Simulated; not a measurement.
# KLuO3 (Pm-3m): convergence with ecutrho ratio

Aim: find how far ecutrho ratio must go before the results for KLuO3 settle, at LDA. This setting moves, with any that are tied to it; all else stays.

All numbers are computed with an electronic-structure code; they aren't measurements. Logs are shortened: lines on timing, memory, paths and dates and some standing lists are left out, and cuts for length are marked.

## (1) The structure

Symmetry: Pm-3m, No. 221, cubic system. Conventional cell: a = 4.376 Å, b = 4.376 Å, c = 4.376 Å, α = 90.00°, β = 90.00°, γ = 90.00°. Lu (site symmetry m-3m) is surrounded by 6 O at 2.19 Å. K (site symmetry m-3m) is surrounded by 12 O at 3.09 Å. Around O (site symmetry 4/mmm) lie 2 Lu at 2.19 Å.

The cell comes from a database or a generator and needn't be the stable form of this composition.

## (2) With ecutrho ratio 4

input.yaml

```yaml
crystal:
  lattice:
    - [4.375635, 0.0, 0.0]
    - [0.0, 4.375635, 0.0]
    - [0.0, 0.0, 4.375635]
  atoms:
    - { symbol: Lu, position: [0.5, 0.5, 0.5] }
    - { symbol: K, position: [0.0, 0.0, 0.0] }
    - { symbol: O, position: [0.0, 0.5, 0.5] }
    - { symbol: O, position: [0.5, 0.0, 0.5] }
    - { symbol: O, position: [0.5, 0.5, 0.0] }
hamiltonian:
  xc: lda
  pseudopotentials: { kind: paw }
kpoints:
  mp_grid: { grid: [5, 5, 5] }
scf:
  occupations: { method: gaussian, width: 0.05 }
output:
  forces: true
  stress: true
  eigenvalues: true
basis:
  ecutrho_ratio: 4
```

Potentials or basis: built-in PAW.

Started as:

```sh
> dft run input.yaml --threads 2 --pin off --max-ram 5632MiB --backend cpu --events-out ev --progress --plain --runs-dir out
```

The program printed:

```text
Warning: RAYON_NUM_THREADS=2 ignored (pool sized by the plan → 2); use --threads N
Engine: dft, aarch64-unknown-linux-gnu
Pseudopotentials: kind: paw
Pseudopotential: Lu, paw, valence charge 25, recommended cutoff 420 eV (normal), Lu.paw
Pseudopotential: K, paw, valence charge 9, recommended cutoff 420 eV (normal), K.paw
Pseudopotential: O, paw, valence charge 6, recommended cutoff 420 eV (normal), O.paw
Functional definition: SPW92
  exchange = slater_x
  correlation = pw_c
Crystal: 5 atoms, lattice volume = 83.777 Å³
Basis set: ecut = 420 eV, 1647 PW (Γ)
Bands: 32, of which v1, the nominal top of the filled ones, is band 26 counted from 1 (25 counted from 0)
Symmetry: 48 space group operations
Space group: Pm-3m (ITA 221), of the structure as read, at distance tolerance 4.4e-5 Å
k-points: 10 of 125
Non-local potential: Lu, projectors of the file, l = 0: 3, l = 1: 2, l = 2: 2, l = 3: 3
Non-local potential: K, projectors of the file, l = 0: 3, l = 1: 2, l = 2: 2
Non-local potential: O, projectors of the file, l = 0: 2, l = 1: 2, l = 2: 1
PAW form: soft (Blöchl's): semilocal exchange-correlation on the pseudo side does not see the compensation charge
PAW frozen core: Lu, regenerated for the run's functional, and the local potential with it (the file was generated under x = pbe(κ = 0.804, μ = 0.2195149727645171), c = pbe(β = 0.06672455060314922))
PAW frozen core: K, regenerated for the run's functional, and the local potential with it (the file was generated under x = pbe(κ = 0.804, μ = 0.2195149727645171), c = pbe(β = 0.06672455060314922))
PAW frozen core: O, regenerated for the run's functional, and the local potential with it (the file was generated under x = pbe(κ = 0.804, μ = 0.2195149727645171), c = pbe(β = 0.06672455060314922))
PAW one-centre angular grid: Lu, 590 points (default); XC on 64 Gauss nodes
[... 22 lines left out ...]
Harris-Foulkes:  -17656.686431 eV  (|F-HF|=2.61e-8)
Internal energy: -17656.676100 eV  (E = F + TS)
E sigma→0 (E₀):  -17656.681265 eV
Entropy (-TS):   -0.010331 eV (-2.066 meV/atom)
Fermi energy:    5.036636 eV
--- Per-component energies (eV) ---
  E_band       = -244.357665
  E_kinetic    = 1188.619051
  E_local      = -9626.581837  (includes V_loc(G=0)·N_el)
  E_nonlocal   = 742.471120
  E_hartree    = 3966.745269
  E_xc         = -565.094109
  E_vxc        = -698.725006  (∫ρ·V_xc dr)
  E_paw        = -8312.032567  (= ΣΔE_a)
  E_vpaw       = 216.354208  (= ΣTr[D̂ρ^β])
  E_aug_tail   = 0.007136  (compensation charges beyond the density's cutoff)
  E_ewald      = -5053.677063
  E_core_change = 2.866899  (= ΣΔE_core)
  E_smearing   = -0.010331  (= −TS)
  E_closure    = -0.000000  (closes the sum)
  Σ components = -17656.686431   (vs F -17656.686431, Δ=0.00e0)
--- Forces (eV/Å), atoms counted from 1 ---
  atom   1  Lu     0.00000000    -0.00000000    -0.00000000
  atom   2  K     -0.00000000    -0.00000000    -0.00000000
  atom   3  O      0.00000000    -0.00000000    -0.00000000
  atom   4  O      0.00000000     0.00000000     0.00000000
  atom   5  O      0.00000000     0.00000000     0.00000000
  max |Σ_I F_I| component: 1.92e-28 eV/Å
--- Stress (GPa, compression-positive) ---
      -10.281801       0.000000       0.000000
       -0.000000     -10.281801       0.000000
        0.000000       0.000000     -10.281801
  P = ⅓ Tr σ = -10.2818 GPa (-102.818 kbar)
--- Band table (eV; the first three rows and the last of 10) ---
  k-point 0: bands = ["-47.9722", "-21.8573", "-18.7271", "-18.7271", "-18.7271", "-10.6365", "-10.1768", "-10.1768", "-5.5482", "-5.5482", "-5.5482", "2.6112", "2.6112", "2.6112", "2.8219", "2.8219", "2.8219", "2.9614", "3.8563", "3.8563", "3.8563", "4.8185", "4.8185", "4.8185", "5.3504", "5.3504", "5.3504", "10.4015", "11.1003", "11.1003", "11.1003", "12.9606"]
  k-point 1: bands = ["-47.9721", "-21.8557", "-18.7898", "-18.7257", "-18.7257", "-10.5649", "-10.1732", "-10.0091", "-5.5436", "-5.5436", "-5.5356", "2.5797", "2.6147", "2.6147", "2.8136", "2.8364", "2.8364", "2.9608", "3.5114", "3.8651", "3.8651", "4.6233", "4.6233", "4.7009", "4.7311", "5.2812", "5.2812", "11.0046", "11.2011", "11.6450", "11.6450", "13.2602"]
  k-point 2: bands = ["-47.9718", "-21.8533", "-18.8871", "-18.7235", "-18.7235", "-10.5303", "-10.1675", "-9.6338", "-5.5361", "-5.5361", "-5.5149", "2.3739", "2.6199", "2.6199", "2.7991", "2.8545", "2.8645", "2.8645", "2.9597", "3.9488", "3.9488", "4.1311", "4.2258", "4.2258", "4.6002", "5.2210", "5.2210", "11.3848", "12.2814", "12.6267", "12.6267", "13.3684"]
  k-point 9: bands = ["-47.9708", "-21.8436", "-18.8818", "-18.8813", "-18.8813", "-9.6720", "-9.6135", "-9.6135", "-5.6222", "-5.6222", "-5.5997", "1.9904", "2.5667", "2.5667", "2.8578", "2.8641", "2.8641", "2.9374", "2.9576", "3.0511", "3.0511", "3.1193", "3.1623", "3.1623", "5.2190", "5.2190", "5.2738", "13.3211", "13.6067", "13.6067", "13.9730", "14.2565"]
```

It took 1.6 s on 2 threads of Arm Neoverse V1, shared host; peak memory 0.33 GiB.

Results:

* Free energy: -17656.6864 eV
* Pressure: -10.3 GPa
* Band gap on the k mesh: none (metal or under the smearing width)

## (3) With ecutrho ratio 5

Changes to input.yaml since step 2:

```diff
@@ -23,2 +23,2 @@
 basis:
-  ecutrho_ratio: 4
+  ecutrho_ratio: 5
```

Potentials or basis: built-in PAW.

Started as:

```sh
> dft run input.yaml --threads 2 --pin off --max-ram 5632MiB --backend cpu --events-out ev --progress --plain --runs-dir out
```

It took 1.7 s on 2 threads of Arm Neoverse V1, shared host; peak memory 0.34 GiB.

What came out:

* Free energy: -17656.6864 eV
* Pressure: -10.3 GPa
* Band gap on the k mesh: none (metal or under the smearing width)

## (4) With ecutrho ratio 6

Changes to input.yaml since step 3:

```diff
@@ -23,2 +23,2 @@
 basis:
-  ecutrho_ratio: 5
+  ecutrho_ratio: 6
```

Started as:

```sh
> dft run input.yaml --threads 2 --pin off --max-ram 5632MiB --backend cpu --events-out ev --progress --plain --runs-dir out
```

Wall time 1.7 s (2 threads of Arm Neoverse V1, shared host); peak memory 0.34 GiB.

Results:

```
Free energy            : -17656.6864 eV
Pressure               : -10.3 GPa
Band gap on the k mesh : none (metal or under the smearing width)
```

## (5) With ecutrho ratio 8

Changes to input.yaml since step 4:

```diff
@@ -23,2 +23,2 @@
 basis:
-  ecutrho_ratio: 6
+  ecutrho_ratio: 8
```

Started as:

```sh
> dft run input.yaml --threads 2 --pin off --max-ram 5632MiB --backend cpu --events-out ev --progress --plain --runs-dir out
```

Wall time 1.8 s (2 threads of Arm Neoverse V1, shared host); peak memory 0.37 GiB.

The run converged. Its results:

- Free energy: -17656.6864 eV
- Pressure: -10.3 GPa
- Band gap on the k mesh: none (metal or under the smearing width)

## (6) With ecutrho ratio 10

Changes to input.yaml since step 5:

```diff
@@ -23,2 +23,2 @@
 basis:
-  ecutrho_ratio: 8
+  ecutrho_ratio: 10
```

Potentials or basis: built-in PAW.

Started as:

```sh
> dft run input.yaml --threads 2 --pin off --max-ram 5632MiB --backend cpu --events-out ev --progress --plain --runs-dir out
```

It took 1.8 s on 2 threads of Arm Neoverse V1, shared host; peak memory 0.38 GiB.

The run converged. Its results:

```yaml
Free_energy: -17656.6864 eV
Pressure: -10.3 GPa
Band_gap_on_the_k_mesh: none (metal or under the smearing width)
```

## (7) With ecutrho ratio 12

Changes to input.yaml since step 6:

```diff
@@ -23,2 +23,2 @@
 basis:
-  ecutrho_ratio: 10
+  ecutrho_ratio: 12
```

Started as:

```sh
> dft run input.yaml --threads 2 --pin off --max-ram 5632MiB --backend cpu --events-out ev --progress --plain --runs-dir out
```

It took 1.9 s on 2 threads of Arm Neoverse V1, shared host; peak memory 0.41 GiB.

The run converged. Its results:

* Free energy: -17656.6864 eV
* Pressure: -10.3 GPa
* Band gap on the k mesh: none (metal or under the smearing width)

## (8) The series at a glance

```
ecutrho ratio  energy less the tightest run, at zero smearing (meV/atom)  SCF cycles  CPU time (s)  peak memory (GiB)
            4                                                       0.00          10           2.8               0.33
            5                                                       0.00          11             3               0.34
            6                                                       0.00          11             3               0.34
            8                                                       0.00          11           3.4               0.37
           10                                                       0.00          11           3.3               0.38
           12                                                       0.00          11           3.5               0.41
```

Against the tightest run, the energy stays within 1 meV/atom from 4 on. The tightest run that finished is the yardstick and may itself not be fully converged.

Caveats: the PAW data sets come from PBE, with cores solved anew for the run's functional, which leaves a small shift of forces and pressure.
